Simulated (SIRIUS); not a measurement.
# TeAs (Fm-3m) in SIRIUS: reference runs

How does TeAs come out in PBEsol? The cell is run as given.

All numbers are computed with SIRIUS 7.10.0; they aren't measurements. Logs are shortened: lines on timing, memory, paths and dates and some standing lists are left out, and cuts for length are marked. The log counts tension as positive stress, the text compression.

**1. The structure**

It takes space group Fm-3m (No. 225, cubic). Conventional cell: a = 5.935 Å, b = 5.935 Å, c = 5.935 Å, α = 90.00°, β = 90.00°, γ = 90.00°. Around Te (site symmetry m-3m) lie 6 As at 2.97 Å. Around As (site symmetry m-3m) lie 6 Te at 2.97 Å.

The cell comes from a database or a generator and needn't be the stable form of this composition.

**2. Single point, PBEsol**

Input file sirius.json:

```json
{
  "control": {
    "processing_unit": "cpu",
    "verbosity": 2,
    "num_bands_to_print": 24,
    "print_forces": true,
    "print_stress": true
  },
  "parameters": {
    "electronic_structure_method": "pseudopotential",
    "xc_functionals": ["XC_GGA_X_PBE_SOL", "XC_GGA_C_PBE_SOL"],
    "gk_cutoff": 9.2,
    "pw_cutoff": 18.4,
    "ngridk": [8, 8, 8],
    "shiftk": [0, 0, 0],
    "smearing": "fermi_dirac",
    "smearing_width": 0.0018374661,
    "num_bands": 24,
    "num_mag_dims": 0,
    "num_dft_iter": 100,
    "energy_tol": 1e-08,
    "density_tol": 1e-06
  },
  "iterative_solver": {
    "type": "davidson",
    "min_tolerance": 1e-09,
    "tolerance_scale": [0.1, 0.25]
  },
  "mixer": {
    "type": "anderson",
    "beta": 0.7,
    "max_history": 8
  },
  "settings": {
    "tol_ne": 1e-10,
    "pseudo_grid_cutoff": 6.5
  },
  "unit_cell": {
    "lattice_vectors": [
      [0.0, 5.60807785909, 5.60807785909],
      [5.60807785909, 0.0, 5.60807785909],
      [5.60807785909, 5.60807785909, 0.0]
    ],
    "atom_coordinate_units": "lattice",
    "atom_types": ["Te", "As"],
    "atom_files": {
      "Te": "Te.json",
      "As": "As.json"
    },
    "atoms": {
      "Te": [
        [0.5, 0.5, 0.5]
      ],
      "As": [
        [0.0, 0.0, 0.0]
      ]
    }
  }
}
```

Potentials or basis: PseudoDojo 0.4.1 PBEsol standard (scalar relativistic).

Command:

```console
upf_to_json Te.upf
upf_to_json As.upf
OMP_NUM_THREADS=1 sirius.scf --input=sirius.json --output=out.json --task=0
```

Output:

```text
[info] SIRIUS version : 7.10.0
[info] number of MPI ranks           : 1
[info] MPI grid                      : 1 1
[info] maximum number of OMP threads : 1
[fft] FFT context for density and potential
[fft] =====================================
[fft]   comm size                             : 1
[fft]   plane wave cutoff                     : 18.4
[fft]   grid size                             : 50 50 50   total : 125000
[fft]   grid limits                           : -24 25   -24 25   -24 25
[fft]   number of G-vectors within the cutoff : 18559
[fft]   local number of G-vectors             : 18559
[fft]   number of G-shells                    : 992
[fft] FFT context for coarse grid
[fft] =====================================
[fft]   comm size                             : 1
[fft]   plane wave cutoff                     : 18.4
[fft]   grid size                             : 50 50 50   total : 125000
[fft]   grid limits                           : -24 25   -24 25   -24 25
[fft]   number of G-vectors within the cutoff : 18559
[fft]   local number of G-vectors             : 18559
[fft]   number of G-shells                    : 992
[unit cell] lattice vectors
[unit cell]   a1 :       0.0000000000      5.6080778591      5.6080778591
[unit cell]   a2 :       5.6080778591      0.0000000000      5.6080778591
[unit cell]   a3 :       5.6080778591      5.6080778591      0.0000000000
[unit cell] reciprocal lattice vectors
[unit cell]   b1 :      -0.5601906273      0.5601906273      0.5601906273
[unit cell]   b2 :       0.5601906273     -0.5601906273      0.5601906273
[unit cell]   b3 :       0.5601906273      0.5601906273     -0.5601906273
[unit cell] unit cell volume :       352.75412348 [a.u.^3]
[unit cell] 1/sqrt(omega)    :         0.05324318
[unit cell] MT volume        :         0.00000000 ( 0.00%)
[unit cell] IT volume        :       352.75412348 (100.00%)
[unit cell] number of atom types : 2
[unit cell] type id : 0 symbol : Te mt_radius :  12.930000 num_atoms : 1
[unit cell] type id : 1 symbol : As mt_radius :  13.410000 num_atoms : 1
[unit cell] total number of atoms : 2
[unit cell] number of symmetry classes : 2
[unit cell] number of PAW atoms : 0
[unit cell] atom id  type id  class id             position                      vector_field
[unit cell] ------------------------------------------------------------------------------------------
[unit cell]      0        0        0      0.50000   0.50000   0.50000      0.00000   0.00000   0.00000
[unit cell]      1        1        1      0.00000   0.00000   0.00000      0.00000   0.00000   0.00000
[unit cell] atom id         position (Cartesian, a.u.)
[unit cell] ---------------------------------------------
[unit cell]      0       5.608078    5.608078    5.608078
[unit cell]      1       0.000000    0.000000    0.000000
[unit cell] class id : 0 atom id : 0
[unit cell] class id : 1 atom id : 1
[unit cell] minimum bond length:     5.608078
[unit cell] total number of pseudo wave-functions: 18
[sym] space group number   : 225
[sym] international symbol : Fm-3m
[sym] Hall symbol          : -F 4 2 3
[sym] space group transformation matrix :
[... 256 lines left out ...]
[find] Efermi                         :       0.38620450
[find] iteration : 7, RMS : 1.012791588472e-06, energy difference : -3.463554776317e-08
[find] Hartree energy of density residual : 7.066916126502e-10
[find] | SCF iteration   8 out of 100|
[diagonalize] iterative solver tolerance (occupied, empty): 1.24154e-08 1.24154e-08
[diagonalize] average number of iterations: 3.51724
[find] Total energy                   :    -210.60629954 (Ha),    -421.21259907 (Ry)
[find] Free energy (E-TS)             :    -210.60659973 (Ha),    -421.21319947 (Ry)
[find] band gap (eV)                  :       0.00000000
[find] Efermi                         :       0.38620511
[find] iteration : 8, RMS : 5.248151363119e-07, energy difference : -1.781756964192e-09
[find] Hartree energy of density residual : 1.504577244379e-10
[find] bands are converged : true
[find] iterative solver converged : false
[find] +------------------------------+
[find] | SCF iteration   9 out of 100|
[find] +------------------------------+
[diagonalize] iterative solver tolerance (occupied, empty): 3.10386e-09 3.10386e-09
[diagonalize] average number of iterations: 4.37931
[diagonalize] Lowest band energies
[diagonalize] ik:    0   -0.985971   -0.985971   -0.985971   -0.985854   -0.985854   -0.936833   -0.936833   -0.936833   -0.936692   -0.936692   -0.133999    0.129139    0.294550    0.294550    0.294550    0.474187    0.474187    0.474187    0.571113    0.571113    0.571113    0.649524    0.649524    0.674401
[diagonalize] ik:    1   -0.985966   -0.985963   -0.985963   -0.985843   -0.985843   -0.936833   -0.936832   -0.936832   -0.936705   -0.936705   -0.127742    0.109299    0.295905    0.295905    0.303170    0.450365    0.450365    0.454507    0.568401    0.584056    0.584056    0.685718    0.685718    0.705310
[diagonalize] ik:    2   -0.985954   -0.985944   -0.985944   -0.985815   -0.985815   -0.936834   -0.936831   -0.936831   -0.936737   -0.936737   -0.109201    0.064261    0.301181    0.301181    0.318015    0.407134    0.407134    0.417410    0.585597    0.621487    0.621487    0.765525    0.765525    0.766382
[diagonalize] ik:    3   -0.985942   -0.985929   -0.985929   -0.985783   -0.985783   -0.936836   -0.936831   -0.936831   -0.936767   -0.936767   -0.079294    0.012924    0.312684    0.312684    0.331263    0.367707    0.367707    0.384205    0.633601    0.680383    0.680383    0.773082    0.841414    0.841414
[diagonalize] ik:    4   -0.985937   -0.985923   -0.985923   -0.985769   -0.985769   -0.936836   -0.936832   -0.936832   -0.936779   -0.936779   -0.047677   -0.026613    0.326524    0.326524    0.340307    0.343928    0.343928    0.367288    0.696151    0.711554    0.756689    0.756689    0.758418    0.758418
[diagonalize] ...
[diagonalize] ik:   24   -0.985977   -0.985894   -0.985877   -0.985821   -0.985798   -0.936836   -0.936822   -0.936817   -0.936793   -0.936711   -0.061717    0.026717    0.198369    0.218369    0.273516    0.451642    0.509410    0.521184    0.532767    0.720653    0.746073    0.775903    0.823864    0.843742
[diagonalize] ik:   25   -0.985955   -0.985905   -0.985870   -0.985825   -0.985785   -0.936834   -0.936825   -0.936815   -0.936779   -0.936739   -0.037961   -0.000176    0.181561    0.208694    0.304111    0.409104    0.527426    0.548751    0.552722    0.650358    0.787834    0.811484    0.820232    0.850564
[diagonalize] ik:   26   -0.985931   -0.985928   -0.985878   -0.985817   -0.985781   -0.936831   -0.936829   -0.936817   -0.936774   -0.936754   -0.040325   -0.004487    0.189529    0.220564    0.337164    0.367678    0.495643    0.551337    0.593760    0.619143    0.741492    0.768671    0.865678    0.908128
[diagonalize] ik:   27   -0.985980   -0.985881   -0.985862   -0.985837   -0.985795   -0.936837   -0.936818   -0.936813   -0.936788   -0.936710   -0.043157    0.019097    0.159464    0.210671    0.265967    0.466565    0.500941    0.544745    0.585815    0.700212    0.767043    0.840209    0.852670    0.855649
[diagonalize] ik:   28   -0.985930   -0.985930   -0.985862   -0.985834   -0.985782   -0.936829   -0.936829   -0.936813   -0.936768   -0.936749   -0.028452   -0.005248    0.181667    0.181667    0.346921    0.366522    0.562707    0.562707    0.586730    0.586730    0.788765    0.812739    0.877167    0.877167
[find] Charges and magnetic moments
[find] --------------------------------------------------------------------------------
[find] total charge          : 31.000000
[find] Energy
[find] --------------------------------------------------------------------------------
[find] valence_eval_sum               :     -17.37419257
[find] <rho|V^{XC}>                   :     -30.93464408
[find] <rho|E^{XC}>                   :     -47.86344743
[find] <mag|B^{XC}>                   :       0.00000000
[find] <rho|V^{H}>                    :     109.35124927
[find] one-electron contribution      :     -95.79079776 (Ha),    -191.58159552 (Ry)
[find] hartree contribution           :      54.67562464
[find] xc contribution                :     -47.86344743
[find] ewald contribution             :    -121.62769985
[find] PAW contribution               :       0.00000000
[find] smearing (-TS)                 :      -0.00030020
[find] SCF correction                 :       0.00002087
[find] Total energy                   :    -210.60629953 (Ha),    -421.21259907 (Ry)
[find] Free energy (E-TS)             :    -210.60659973 (Ha),    -421.21319947 (Ry)
[find] band gap (eV)                  :       0.00000000
[find] Efermi                         :       0.38620515
[find] iteration : 9, RMS : 3.241186022318e-07, energy difference : 1.323428477917e-09
[find] Hartree energy of density residual : 2.030040506651e-11
[find] bands are converged : true
[find] iterative solver converged : true
[find] converged after 10 SCF iterations!
[find] Charges and magnetic moments
[find] --------------------------------------------------------------------------------
[find] total charge          : 31.000000
[find] Energy
[find] --------------------------------------------------------------------------------
[find] valence_eval_sum               :     -17.37419257
[find] <rho|V^{XC}>                   :     -30.93464408
[find] <rho|E^{XC}>                   :     -47.86344743
[find] <mag|B^{XC}>                   :       0.00000000
[find] <rho|V^{H}>                    :     109.35124927
[find] one-electron contribution      :     -95.79079776 (Ha),    -191.58159552 (Ry)
[find] hartree contribution           :      54.67562464
[find] xc contribution                :     -47.86344743
[find] ewald contribution             :    -121.62769985
[find] PAW contribution               :       0.00000000
[find] smearing (-TS)                 :      -0.00030020
[find] SCF correction                 :       0.00002087
[find] Total energy                   :    -210.60629953 (Ha),    -421.21259907 (Ry)
[find] Free energy (E-TS)             :    -210.60659973 (Ha),    -421.21319947 (Ry)
[find] band gap (eV)                  :       0.00000000
[find] Efermi                         :       0.38620515
[ground_state] === stress tensor components [kbar] ===
[ground_state] === stress_kin ===
[ground_state] -73992.136837    0.000000    0.000000
[ground_state]     0.000000-73992.136837   -0.000000
[ground_state]     0.000000   -0.000000-73992.136837
[ground_state] === stress_har ===
[ground_state] -15200.504601    0.000000   -0.000000
[ground_state]     0.000000-15200.504601   -0.000000
[ground_state]    -0.000000   -0.000000-15200.504601
[ground_state] === stress_ewald ===
[ground_state] 33814.015358   -0.000000    0.000000
[ground_state]    -0.00000033814.015358    0.000000
[ground_state]     0.000000    0.00000033814.015358
[ground_state] === stress_vloc ===
[ground_state] -2541.852163    0.000000   -0.000000
[ground_state]     0.000000-2541.852163   -0.000000
[ground_state]    -0.000000   -0.000000-2541.852163
[ground_state] === stress_xc ===
[ground_state] -13904.722625    0.000000    0.000000
[ground_state]     0.000000-13904.722625   -0.000000
[ground_state]     0.000000   -0.000000-13904.722625
[ground_state] === stress_core ===
[ground_state] 22762.107456   -0.000000   -0.000000
[ground_state]    -0.00000022762.107456    0.000000
[ground_state]    -0.000000    0.00000022762.107456
[ground_state] === stress_nonloc ===
[ground_state] 49089.897628   -0.000000    0.000000
[ground_state]    -0.00000049089.897628    0.000000
[ground_state]     0.000000    0.00000049089.897628
[ground_state] === stress_us_nl ===
[ground_state] 49089.897628   -0.000000    0.000000
[ground_state]    -0.00000049089.897628    0.000000
[ground_state]     0.000000    0.00000049089.897628
[ground_state] === stress_total ===
[ground_state]    26.804217    0.000000    0.000000
[ground_state]     0.000000   26.804217   -0.000000
[ground_state]     0.000000   -0.000000   26.804217
[ground_state] ==== total Forces in Ha/bohr =====
[ground_state] atom:    0, force:       0.0000000      0.0000000      0.0000000
[... 14 lines left out ...]
[ground_state] atom:    0, force:       0.0000000      0.0000000      0.0000000
[ground_state] atom:    1, force:       0.0000000      0.0000000      0.0000000
[~DFT_ground_state] local op. applied: 16632
[~DFT_ground_state] evp. work count: 2815.03
[~DFT_ground_state] number of iterative solver steps: 1177
```

Wall time 72 s (1 thread of Arm Neoverse V2, shared host); peak memory 0.42 GiB.

Results:

```yaml
Free_energy: -5730.8975 eV
Pressure: -2.7 GPa
Band_gap_on_the_k_mesh: none (metal or under the smearing width)
```
